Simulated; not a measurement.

The task, for YTe: relax to small forces and stress and get the zone-centre modes.

The COD entry's cell or inner coordinates are ideal or old and differ from later refinements, so a difference from it is no clean test against experiment.

Program: an electronic-structure code. Level of theory: DFT PBE, scalar-relativistic, plane waves, PAW. These are calculated values, not measurements.

## Step 1: The structure to begin with

Symmetry: Fm-3m, No. 225, cubic system. Conventional cell: a = 6.168 Å, b = 6.168 Å, c = 6.168 Å, α = 90.00°, β = 90.00°, γ = 90.00°. Y (site symmetry m-3m) is surrounded by 6 Te at 3.08 Å. Around Te (site symmetry m-3m) lie 6 Y at 3.08 Å.

Structure file:

```
Y Te
1.0
     0.00000    3.08392    3.08392
     3.08392    0.00000    3.08392
     3.08392    3.08392    0.00000
Y Te
1 1
Direct
  0.50000 0.50000 0.50000
  0.00000 0.00000 0.00000
```

This cell was relaxed beforehand with the same method: volume 29.33 Å³/atom, gap on the mesh none (metal).

## Step 2: Relaxing to 0.001 eV/Å, with the smearing for a metal

Response runs need a geometry at rest under their own mesh and occupations; hence this stricter relaxation.

The input, input.yaml:

```yaml
crystal:
  lattice:
    - [0.0, 3.0839188662, 3.0839188662]
    - [3.0839188662, 0.0, 3.0839188662]
    - [3.0839188662, 3.0839188662, 0.0]
  atoms:
    - { symbol: "Y", position: [0.5, 0.5, 0.5] }
    - { symbol: Te, position: [0.0, 0.0, 0.0] }
basis:
  ecutwfc: 420
kpoints:
  mp_grid: { grid: [12, 12, 12] }
hamiltonian:
  xc: pbe
scf:
  occupations: { method: fermi_dirac, width: 0.15 }
output:
  forces: true
  stress: true
  eigenvalues: true
relax:
  adjacent_minimum: "off"
  f_tol: 0.001
  max_steps: 60
  cell: { stress_tol: 0.01 }
```

The run is started by

```console
dft run input.yaml --threads 1 --pin off --max-ram 2560MiB --backend cpu --events-out ev --progress --plain --runs-dir out
```

Standard output:

```text
Warning: RAYON_NUM_THREADS=1 ignored (pool sized by the plan → 1); use --threads N
band count auto-derived: 19 (N_el = 27.0; filled up to band 14; 18 by the electrons, moments and atoms)
Engine: dft, x86_64-unknown-linux-gnu
Pseudopotentials: kind: paw
Pseudopotential: Y, paw, valence charge 11, recommended cutoff 420 eV (normal), Y.paw
Pseudopotential: Te, paw, valence charge 16, recommended cutoff 420 eV (normal), Te.paw
Functional definition: PBE
  parameter kappa = 0.804
  parameter beta = 0.06672455060314922
  exchange = pbe_x(kappa = kappa, mu = beta*pi^2/3)
  correlation = pbe_c(beta = beta)
Crystal: 2 atoms, lattice volume = 58.660 Å³
Basis set: ecut = 420 eV, 1139 PW (Γ), exchange–correlation on 60×60×60 points (8 copies of the dense FFT grid, shifted against one another)
Bands: 19, of which v1, the nominal top of the filled ones, is band 14 counted from 1 (13 counted from 0)
Symmetry: 48 space group operations
Space group: Fm-3m (ITA 225), of the structure as read, at distance tolerance 3.9e-5 Å
k-points: 72 of 1728
Non-local potential: Y, projectors of the file, l = 0: 3, l = 1: 2, l = 2: 2, l = 3: 1
Non-local potential: Te, projectors of the file, l = 0: 2, l = 1: 2, l = 2: 2, l = 3: 2
PAW form: soft (Blöchl's): semilocal exchange-correlation on the pseudo side does not see the compensation charge
PAW one-centre angular grid: Y, 590 points (default); XC on 64 Gauss nodes
PAW one-centre angular grid: Te, 590 points (default); XC on 64 Gauss nodes
Initial density: superposition of atomic densities (neutral atoms: chi_scale 0, normalization atom), corrected by the library's trained network
Initial wavefunctions: pseudopotential atomic-orbital guess
Functional: x = pbe(κ = 0.804, μ = 0.2195149727645171), c = pbe(β = 0.06672455060314922)
SCF iter   1: F=—  HF=-10831.314108 eV  |F-HF|=—  |Δ(HF+E_count)|=         —  Δρ=1.10e-3  dr2=1.07e-3  ethr=1.77e-3  ⟨swp⟩=5.5  Hψ=6725  notcnv=0
preconditioner: auto → Kerker (q_TF=auto, 2.397 Å⁻¹)  [metal: Δε(μ)=0.083 eV  Ē_g=7.916 eV  σ=0.150 eV  W_gap=0.14  n_scr=14 (ndim 8)  ℏωp=14.5 eV  f_vac=0.000  D(μ)=1.17/eV (n_scr^D=8)]
SCF iter   2: F=—  HF=-10831.313011 eV  |F-HF|=—  |Δ(HF+E_count)|=   1.10e-3  Δρ=7.34e-4  dr2=5.62e-4  ethr=3.97e-6  ⟨swp⟩=2.2  Hψ=2940  notcnv=0
SCF iter   3: F=—  HF=-10831.312993 eV  |F-HF|=—  |Δ(HF+E_count)|=   1.74e-5  Δρ=3.05e-4  dr2=4.53e-5  ethr=2.08e-6  ⟨swp⟩=2.0  Hψ=2285  notcnv=0
SCF iter   4: F=—  HF=-10831.312956 eV  |F-HF|=—  |Δ(HF+E_count)|=   3.68e-5  Δρ=1.64e-4  dr2=1.58e-5  ethr=1.68e-7  ⟨swp⟩=2.0  Hψ=2016  notcnv=0
SCF iter   5: F=—  HF=-10831.312946 eV  |F-HF|=—  |Δ(HF+E_count)|=   1.02e-5  Δρ=4.70e-5  dr2=1.04e-6  ethr=5.84e-8  ⟨swp⟩=2.0  Hψ=2289  notcnv=0
SCF iter   6: F=—  HF=-10831.312945 eV  |F-HF|=—  |Δ(HF+E_count)|=   7.08e-7  Δρ=1.87e-5  dr2=1.37e-7  ethr=3.87e-9  ⟨swp⟩=2.0  Hψ=2276  notcnv=0
SCF iter   7: F=-10831.312945 eV  HF=-10831.312945 eV  |F-HF|=2.18e-8  |Δ(HF+E_count)|=   9.77e-8  Δρ=6.16e-6  dr2=1.34e-8  ethr=3.70e-10  ⟨swp⟩=4.7  Hψ=4908  notcnv=0
SCF 1 converged in 7 iterations: F = -10831.312945 eV  dr2 = 1.34e-8
relax step   1: F+E_penalty+E_count = -10831.31294532 eV  Δ(F+E_penalty+E_count) = +0.000e0 eV  max|allowed force component| = 2.051e-29 eV/Å  Δτ_max = 0.0000 Å  P = +0.182 GPa  Ω = 58.660 Å³  (7 SCF iters, dr2 threshold 1.00e-7 eV, accepted)
Crystal: 2 atoms, lattice volume = 58.965 Å³
Initial density: handed on by an earlier stage of this run
Initial wavefunctions: those handed on with the density
iter 1 solved again at ethr=1.73e-7 eV; its pass at ethr=3.10e-3 eV (dr2=4.67e-5 eV) is discarded
SCF iter   1: F=—  HF=-10831.312978 eV  |F-HF|=—  |Δ(HF+E_count)|=         —  Δρ=2.02e-4  dr2=5.83e-5  ethr=1.73e-7  ⟨swp⟩=2.3  Hψ=7667  notcnv=0
preconditioner: auto → Kerker (q_TF=auto, 2.395 Å⁻¹)  [metal: Δε(μ)=0.080 eV  Ē_g=7.910 eV  σ=0.150 eV  W_gap=0.13  n_scr=14 (ndim 8)  ℏωp=14.5 eV  f_vac=0.000  D(μ)=1.18/eV (n_scr^D=8)]
SCF iter   2: F=—  HF=-10831.312966 eV  |F-HF|=—  |Δ(HF+E_count)|=   1.23e-5  Δρ=1.16e-4  dr2=1.91e-5  ethr=1.73e-7  ⟨swp⟩=1.9  Hψ=1495  notcnv=0
SCF iter   3: F=—  HF=-10831.312960 eV  |F-HF|=—  |Δ(HF+E_count)|=   6.22e-6  Δρ=2.24e-5  dr2=3.61e-7  ethr=7.06e-8  ⟨swp⟩=2.0  Hψ=1649  notcnv=0
SCF iter   4: F=-10831.312960 eV  HF=-10831.312960 eV  |F-HF|=7.05e-9  |Δ(HF+E_count)|=   2.13e-8  Δρ=8.47e-6  dr2=6.67e-8  ethr=3.08e-10  ⟨swp⟩=6.7  Hψ=5965  notcnv=0
SCF 2 converged in 4 iterations: F = -10831.312960 eV  dr2 = 6.67e-8
relax step   2: F+E_penalty+E_count = -10831.31295962 eV  Δ(F+E_penalty+E_count) = -1.430e-5 eV  max|allowed force component| = 7.363e-30 eV/Å  Δτ_max = 0.0000 Å  P = -0.135 GPa  Ω = 58.965 Å³  energy of the carried Pulay correction = -2.887e-5 eV  (4 SCF iters, dr2 threshold 8.30e-8 eV, accepted)
Crystal: 2 atoms, lattice volume = 58.834 Å³
iter 1 solved again at ethr=3.08e-8 eV; its pass at ethr=3.10e-3 eV (dr2=8.30e-6 eV) is discarded
SCF iter   1: F=—  HF=-10831.313030 eV  |F-HF|=—  |Δ(HF+E_count)|=         —  Δρ=8.74e-5  dr2=1.09e-5  ethr=3.08e-8  ⟨swp⟩=2.3  Hψ=7669  notcnv=0
preconditioner: auto → Kerker (q_TF=auto, 2.396 Å⁻¹)  [metal: Δε(μ)=0.081 eV  Ē_g=7.914 eV  σ=0.150 eV  W_gap=0.13  n_scr=14 (ndim 8)  ℏωp=14.5 eV  f_vac=0.000  D(μ)=1.17/eV (n_scr^D=8)]
SCF iter   2: F=—  HF=-10831.313029 eV  |F-HF|=—  |Δ(HF+E_count)|=   1.41e-6  Δρ=4.88e-5  dr2=3.36e-6  ethr=3.08e-8  ⟨swp⟩=2.0  Hψ=1558  notcnv=0
SCF iter   3: F=—  HF=-10831.313028 eV  |F-HF|=—  |Δ(HF+E_count)|=   1.14e-6  Δρ=8.81e-6  dr2=5.58e-8  ethr=1.24e-8  ⟨swp⟩=2.0  Hψ=1647  notcnv=0
SCF iter   4: F=-10831.313028 eV  HF=-10831.313028 eV  |F-HF|=7.28e-10  |Δ(HF+E_count)|=   3.27e-9  Δρ=3.21e-6  dr2=7.56e-9  ethr=1.70e-10  ⟨swp⟩=5.8  Hψ=5181  notcnv=0
SCF 3 converged in 4 iterations: F = -10831.313028 eV  dr2 = 7.56e-9
relax step   3: F+E_penalty+E_count = -10831.31302758 eV  Δ(F+E_penalty+E_count) = -6.796e-5 eV  max|allowed force component| = 1.578e-30 eV/Å  Δτ_max = 0.0000 Å  P = -0.001 GPa  Ω = 58.834 Å³  energy of the carried Pulay correction = -1.654e-5 eV  (4 SCF iters, dr2 threshold 4.59e-8 eV, accepted)
Initial wavefunctions: pseudopotential atomic-orbital guess (no wavefunctions were taken with the density)
iter 1 solved again at ethr=1.40e-7 eV; its pass at ethr=3.10e-3 eV (dr2=3.78e-5 eV) is discarded
SCF iter   1: F=—  HF=-10831.313042 eV  |F-HF|=—  |Δ(HF+E_count)|=         —  Δρ=4.15e-6  dr2=8.53e-9  ethr=1.40e-7  ⟨swp⟩=3.2  Hψ=10729  notcnv=0
eigensolver tolerance schedule: the retry pair's looser diagonalisation over-reported the residual by 4434.10 of it (diagonalisation noise at 0.25 of the residual, at the tolerance the schedule requests for it); recorded, not acted on — ethr = c·dr2/N_el stays at c = 1.0e-1
preconditioner: auto → Kerker (q_TF=auto, 2.396 Å⁻¹)  [metal: Δε(μ)=0.081 eV  Ē_g=7.916 eV  σ=0.150 eV  W_gap=0.13  n_scr=14 (ndim 8)  ℏωp=14.5 eV  f_vac=0.000  D(μ)=1.17/eV (n_scr^D=8)]
SCF iter   2: F=—  HF=-10831.313044 eV  |F-HF|=—  |Δ(HF+E_count)|=   1.79e-6  Δρ=2.42e-6  dr2=4.08e-9  ethr=3.16e-11  ⟨swp⟩=3.4  Hψ=3251  notcnv=0
SCF iter   3: F=—  HF=-10831.313044 eV  |F-HF|=—  |Δ(HF+E_count)|=  3.82e-10  Δρ=8.10e-7  dr2=6.62e-10  ethr=1.51e-11  ⟨swp⟩=1.0  Hψ=1383  notcnv=0
SCF iter   4: F=—  HF=-10831.313044 eV  |F-HF|=—  |Δ(HF+E_count)|=  1.82e-12  Δρ=2.64e-7  dr2=4.63e-11  ethr=2.45e-12  ⟨swp⟩=2.8  Hψ=2010  notcnv=0
SCF iter   5: F=—  HF=-10831.313044 eV  |F-HF|=—  |Δ(HF+E_count)|=  3.64e-12  Δρ=5.00e-8  dr2=1.21e-12  ethr=1.71e-13 (applied; sched 1.00e-12)  ⟨swp⟩=2.0  Hψ=2367  notcnv=0
SCF iter   6: F=-10831.313044 eV  HF=-10831.313044 eV  |F-HF|=1.82e-12  |Δ(HF+E_count)|=  1.82e-12  Δρ=2.02e-8  dr2=2.74e-13  ethr=1.00e-12  ⟨swp⟩=5.4  Hψ=4815  notcnv=0
SCF 4 converged in 6 iterations: F = -10831.313044 eV  dr2 = 2.74e-13
relax step   4: F+E_penalty+E_count = -10831.31304413 eV  Δ(F+E_penalty+E_count) = -1.655e-5 eV  max|allowed force component| = 7.428e-30 eV/Å  Δτ_max = 0.0000 Å  P = -0.001 GPa  Ω = 58.834 Å³  stress off target by 7.69e-4 GPa  SCF on the basis re-selected at this cell (its energy is not comparable with the rows above)  (6 SCF iters)
basis re-selected at this cell: Δ(F+E_penalty+E_count) = -1.655e-5 eV, ΔP = -0.000 GPa vs the last step (what re-selecting the basis moved, of the pressure what is left beyond the Pulay correction that the steps carried, after the strain that the cell walked since its last selection, with what the two solves' SCF thresholds leave and, on support functions, any second-order correction that the steps lacked; it is no measure of the basis error at this ecutwfc). This SCF's stress stands 7.69e-4 GPa from its target on what of the cell is left free (relax.cell.stress_tol is 1.00e-2 GPa) and its largest allowed force component is 7.43e-30 eV/Å (relax.f_tol is 1.00e-3 eV/Å): within both
SCF converged after 6 iterations
Free energy (F): -10831.313044 eV
Harris-Foulkes:  -10831.313044 eV  (|F-HF|=1.82e-12)
Internal energy: -10831.225005 eV  (E = F + TS)
E sigma→0 (E₀):  -10831.269024 eV
Entropy (-TS):   -0.088039 eV (-44.020 meV/atom)
Fermi energy:    11.827860 eV
--- Per-component energies (eV) ---
  E_band       = -341.643399
  E_kinetic    = 487.482515
  E_local      = -1787.049067  (includes V_loc(G=0)·N_el)
  E_nonlocal   = -259.885986
  E_hartree    = 978.724763
  E_xc         = -298.857525
  E_vxc        = -305.037202  (∫ρ·V_xc dr)
  E_paw        = -7488.619040  (= ΣΔE_a)
  E_vpaw       = -434.603013  (= ΣTr[D̂ρ^β])
  E_aug_tail   = -0.000160  (compensation charges beyond the density's cutoff)
  E_ewald      = -2463.020505
  E_smearing   = -0.088039  (= −TS)
  E_closure    = 0.000000  (closes the sum)
  Σ components = -10831.313044   (vs F -10831.313044, Δ=0.00e0)
--- Forces (eV/Å), atoms counted from 1 ---
  atom   1  Y      0.00000000    -0.00000000    -0.00000000
  atom   2  Te     0.00000000     0.00000000     0.00000000
  max |Σ_I F_I| component: 1.67e-29 eV/Å
--- Stress (GPa, compression-positive) ---
       -0.000769      -0.000000      -0.000000
        0.000000      -0.000769      -0.000000
       -0.000000      -0.000000      -0.000769
  P = ⅓ Tr σ = -0.0008 GPa (-0.008 kbar)
--- Band table (eV; the first three rows and the last of 72) ---
  k-point 0: bands = ["-32.0662", "-26.0351", "-26.0351", "-26.0102", "-26.0102", "-26.0102", "-12.0543", "-12.0543", "-12.0543", "-1.3086", "9.5617", "9.5617", "9.5617", "11.5934", "11.5934", "11.5934", "12.1527", "12.1527", "13.0548"]
  k-point 1: bands = ["-32.0659", "-26.0351", "-26.0351", "-26.0101", "-26.0101", "-26.0101", "-12.0623", "-12.0544", "-12.0544", "-1.2511", "9.0572", "9.3236", "9.3236", "11.7078", "11.7078", "11.7192", "12.4723", "12.4723", "13.4924"]
  k-point 2: bands = ["-32.0649", "-26.0352", "-26.0352", "-26.0101", "-26.0099", "-26.0099", "-12.0842", "-12.0549", "-12.0549", "-1.0880", "8.0993", "8.8507", "8.8507", "11.8557", "11.9709", "11.9709", "13.2565", "13.2565", "14.4821"]
  k-point 71: bands = ["-32.0600", "-26.0350", "-26.0333", "-26.0095", "-26.0095", "-26.0084", "-12.1163", "-12.1163", "-12.0918", "-0.3820", "7.2224", "7.2224", "7.2987", "12.5947", "12.5947", "13.2045", "14.2656", "14.2914", "17.6525"]
--- Relaxed structure (3 steps of the walk, 3 accepted, 1 SCFs on fresh bases) ---
  F+E_penalty+E_count = -10831.31304413 eV   max|allowed force component| = 7.428e-30 eV/Å   (the final SCF, on the basis selected at the relaxed cell)
  cell:  # Å, volume = 58.8345 Å³
    - [1.0190744065791179e-34, 3.0869808466685957, 3.0869808466685957]
    - [3.0869808466685957, -3.8215290246716924e-34, 3.0869808466685957]
    - [3.0869808466685957, 3.0869808466685957, -2.6750703172701844e-34]
  atoms:
    - { symbol: Y, position: [0.5, 0.5, 0.5] }
    - { symbol: Te, position: [-3.2526423558489414e-37, -5.692124123456261e-37, -1.3823730013739968e-36] }
```

It took 14 s on 1 thread of Intel Xeon Platinum 8375C at 2.90GHz (Ice Lake), shared host; peak memory 0.47 GiB.

Step by step:

```csv
step,E - E(step 1) (eV/cell),largest force component (eV/Å),pressure (GPa),volume (Å³)
1,0.0000,0.0000,0.18,58.66
2,0.0000,0.0000,-0.14,58.97
3,-0.0001,0.0000,0.00,58.83
4,-0.0001,0.0000,0.00,58.83
```

Step 1 is the start. Step 4 repeats the geometry before it on a plane-wave basis chosen anew for that cell, so its energy need not be comparable with the rows above.

Lengths and angles in the start's conventional setting:

|  | before | after | change |
| --- | --- | --- | --- |
| a (Å) | 6.168 | 6.174 | +0.1 % |
| b (Å) | 6.168 | 6.174 | +0.1 % |
| c (Å) | 6.168 | 6.174 | +0.1 % |
| volume (Å³/atom) | 29.33 | 29.42 | +0.3 % |
| shortest distance (Å) | 3.084 | 3.087 | +0.1 % |
| space group (0.01 Å) | Fm-3m | Fm-3m | same |

Forces and stress were held to the start's 48 operations: a distortion of lower symmetry was not tested.

## Step 3: Phonons at the zone centre

The input, input.yaml:

```yaml
crystal:
  lattice:
    - [0.0, 3.0869808467, 3.0869808467]
    - [3.0869808467, 0.0, 3.0869808467]
    - [3.0869808467, 3.0869808467, 0.0]
  atoms:
    - { symbol: "Y", position: [0.5, 0.5, 0.5] }
    - { symbol: Te, position: [0.0, 0.0, 0.0] }
basis:
  ecutwfc: 420
kpoints:
  mp_grid: { grid: [12, 12, 12] }
hamiltonian:
  xc: pbe
scf:
  occupations: { method: fermi_dirac, width: 0.15 }
output:
  eigenvalues: true
phonons:
  method: dfpt
  eigenvectors: true
```

The run is started by

```console
dft run input.yaml --threads 1 --pin off --max-ram 2560MiB --backend cpu --events-out ev --progress --plain --runs-dir out
```

Standard output:

```text
Warning: RAYON_NUM_THREADS=1 ignored (pool sized by the plan → 1); use --threads N
band count auto-derived: 19 (N_el = 27.0; filled up to band 14; 18 by the electrons, moments and atoms)
[... 9 set-up lines as earlier in the session ...]
Crystal: 2 atoms, lattice volume = 58.834 Å³
Basis set: ecut = 420 eV, 1139 PW (Γ), exchange–correlation on 60×60×60 points (8 copies of the dense FFT grid, shifted against one another)
Bands: 19, of which v1, the nominal top of the filled ones, is band 14 counted from 1 (13 counted from 0)
[... 1 set-up line as earlier in the session ...]
k-points: 163 of 1728 (irreducible under 8 space group operations, time reversal used)
[... 8 set-up lines as earlier in the session ...]
SCF iter   1: F=—  HF=-10831.314083 eV  |F-HF|=—  |Δ(HF+E_count)|=         —  Δρ=1.01e-3  dr2=8.04e-4  ethr=1.77e-3  ⟨swp⟩=6.1  Hψ=35654  notcnv=0  defer=84
automatic band count: the SCF goes on with 24 bands, as 19 were too few: they end inside the smearing window of the response
preconditioner: auto → Kerker (q_TF=auto, 2.396 Å⁻¹)  [metal: Δε(μ)=0.081 eV  Ē_g=10.624 eV  σ=0.150 eV  W_gap=0.13  n_scr=14 (ndim 8)  ℏωp=14.5 eV  f_vac=0.000  D(μ)=1.17/eV (n_scr^D=8)]
SCF iter   2: F=—  HF=-10831.313147 eV  |F-HF|=—  |Δ(HF+E_count)|=   9.36e-4  Δρ=7.70e-4  dr2=6.55e-4  ethr=2.98e-6  ⟨swp⟩=2.3  Hψ=7562  notcnv=0  defer=84
SCF iter   3: F=—  HF=-10831.313053 eV  |F-HF|=—  |Δ(HF+E_count)|=   9.38e-5  Δρ=3.56e-4  dr2=1.31e-4  ethr=2.43e-6  ⟨swp⟩=2.0  Hψ=5698  notcnv=0  defer=84
SCF iter   4: F=—  HF=-10831.313051 eV  |F-HF|=—  |Δ(HF+E_count)|=   1.75e-6  Δρ=1.31e-4  dr2=1.35e-5  ethr=4.85e-7  ⟨swp⟩=2.0  Hψ=4464  notcnv=0  defer=84
SCF iter   5: F=—  HF=-10831.313045 eV  |F-HF|=—  |Δ(HF+E_count)|=   6.40e-6  Δρ=3.97e-5  dr2=1.17e-6  ethr=4.99e-8  ⟨swp⟩=2.0  Hψ=5479  notcnv=0  defer=84
SCF iter   6: F=—  HF=-10831.313044 eV  |F-HF|=—  |Δ(HF+E_count)|=   9.13e-7  Δρ=4.22e-6  dr2=9.63e-9  ethr=4.33e-9  ⟨swp⟩=2.0  Hψ=5766  notcnv=0  defer=84
SCF iter   7: F=—  HF=-10831.313044 eV  |F-HF|=—  |Δ(HF+E_count)|=   5.66e-9  Δρ=8.26e-7  dr2=3.18e-10  ethr=3.57e-11  ⟨swp⟩=2.0  Hψ=5999  notcnv=0  defer=84
SCF iter   8: F=—  HF=-10831.313044 eV  |F-HF|=—  |Δ(HF+E_count)|=  4.33e-10  Δρ=4.32e-7  dr2=1.34e-10  ethr=1.18e-12  ⟨swp⟩=2.0  Hψ=4462  notcnv=0  defer=84
SCF iter   9: F=—  HF=-10831.313044 eV  |F-HF|=—  |Δ(HF+E_count)|=  6.55e-11  Δρ=1.54e-7  dr2=1.73e-11  ethr=1.00e-12  ⟨swp⟩=2.0  Hψ=5654  notcnv=0  defer=84
SCF iter  10: F=-10831.313044 eV  HF=-10831.313044 eV  |F-HF|=3.64e-12  |Δ(HF+E_count)|=  1.09e-11  Δρ=6.71e-9  dr2=1.56e-14  ethr=1.00e-12  ⟨swp⟩=10.7  Hψ=16970  notcnv=0
SCF 1 converged in 10 iterations: F = -10831.313044 eV  dr2 = 1.56e-14
DFPT response loops at Γ: preconditioner auto → Kerker (q_TF=auto, 2.396 Å⁻¹) (partly filled bands, converged f_vac=0.000); β = 1.00, the filter's whole step (`scf.mixing.beta` (0.50) is not read by the response loops under this deck's `scf.mixing.preconditioner`; to damp them name `kerker` or `kerker_dos`, under which they read `scf.mixing.beta`, and type it under 1.00, their step now; both keys bind the ground state too); Broyden in place of MSR1
SCF converged after 10 iterations
Free energy (F): -10831.313044 eV
Harris-Foulkes:  -10831.313044 eV  (|F-HF|=3.64e-12)
Internal energy: -10831.225005 eV  (E = F + TS)
E sigma→0 (E₀):  -10831.269024 eV
Entropy (-TS):   -0.088039 eV (-44.020 meV/atom)
Fermi energy:    11.827860 eV
--- Per-component energies (eV) ---
  E_band       = -341.643393
  E_kinetic    = 487.482515
  E_local      = -1787.049061  (includes V_loc(G=0)·N_el)
  E_nonlocal   = -259.885986
  E_hartree    = 978.724757
  E_xc         = -298.857524
  E_vxc        = -305.037202  (∫ρ·V_xc dr)
  E_paw        = -7488.619040  (= ΣΔE_a)
  E_vpaw       = -434.603013  (= ΣTr[D̂ρ^β])
  E_aug_tail   = -0.000160  (compensation charges beyond the density's cutoff)
  E_ewald      = -2463.020505
  E_smearing   = -0.088039  (= −TS)
  E_closure    = -0.000000  (closes the sum)
  Σ components = -10831.313044   (vs F -10831.313044, Δ=0.00e0)
--- Band table (eV; the first three rows and the last of 163) ---
  k-point 0: bands = ["-32.0662", "-26.0351", "-26.0351", "-26.0102", "-26.0102", "-26.0102", "-12.0543", "-12.0543", "-12.0543", "-1.3086", "9.5617", "9.5617", "9.5617", "11.5934", "11.5934", "11.5934", "12.1527", "12.1527", "13.0548", "17.0667", "21.9139", "21.9139", "21.9139", "21.9358"]
  k-point 1: bands = ["-32.0659", "-26.0351", "-26.0351", "-26.0101", "-26.0101", "-26.0101", "-12.0623", "-12.0544", "-12.0544", "-1.2511", "9.0572", "9.3236", "9.3236", "11.7078", "11.7078", "11.7192", "12.4723", "12.4723", "13.4924", "17.2918", "20.6651", "21.1481", "21.1481", "22.3364"]
  k-point 2: bands = ["-32.0649", "-26.0352", "-26.0352", "-26.0101", "-26.0099", "-26.0099", "-12.0842", "-12.0549", "-12.0549", "-1.0880", "8.0993", "8.8507", "8.8507", "11.8557", "11.9709", "11.9709", "13.2565", "13.2565", "14.4821", "17.7752", "19.6219", "20.1152", "20.1152", "22.4333"]
  k-point 162: bands = ["-32.0600", "-26.0350", "-26.0333", "-26.0095", "-26.0095", "-26.0084", "-12.1163", "-12.1163", "-12.0918", "-0.3820", "7.2224", "7.2224", "7.2987", "12.5947", "12.5947", "13.2045", "14.2656", "14.2914", "17.6525", "17.9152", "18.5337", "18.5337", "21.8593", "21.8593"]
--- Phonons (Γ-DFPT): 2 representative perturbations + reference, on 163 of 1728 k-points (Σ response iterations 6) ---
  k mesh reduced under 8 symmetry operations, with k and −k counted as one. Each operation leaves every solved perturbation unchanged. A smaller set is not used because it would not reduce the number of displacements times k-points to solve
  ASR residual: 7.866e-4 → 0.000e0 eV/Å²; symmetrization residual: 2.101e-6 eV/Å²
  ASR residual per site (eV/Å²): 7.87e-4 1.32e-4
  Γ frequencies (cm⁻¹): 0.00 0.00 0.00 162.32 162.32 162.32
  non-analytic LO–TO correction: not included (Born effective charges unavailable; polar crystals: no LO–TO splitting at Γ)
```

Wall time 42 s (1 thread of Intel Xeon Platinum 8375C at 2.90GHz (Ice Lake), shared host); peak memory 0.91 GiB.

The optical modes at Γ, the three translations left out (i: imaginary):

```
cm⁻¹   THz  modes
 162  4.87      3
```

Displacements in the lowest optical mode (162 cm⁻¹), eigenvector over the root of the mass, scaled so that the longest move is 1. It is one member of a degenerate level, so its direction within the level is arbitrary.

| atom | x | y | z |
| --- | --- | --- | --- |
| Y1 | 0.00 | 0.00 | 1.00 |
| Te2 | 0.00 | 0.00 | -0.70 |

## Step 4: Results

| quantity | value |
| --- | --- |
| optical modes at Γ | 162 cm⁻¹ |

In words: All optical modes at Γ are real, so no distortion that keeps the cell lowers the energy to second order; other wave vectors were not tested by this run. Spin-orbit coupling is left out for Te. In a metal such response values depend on mesh and smearing, which were not converged here.
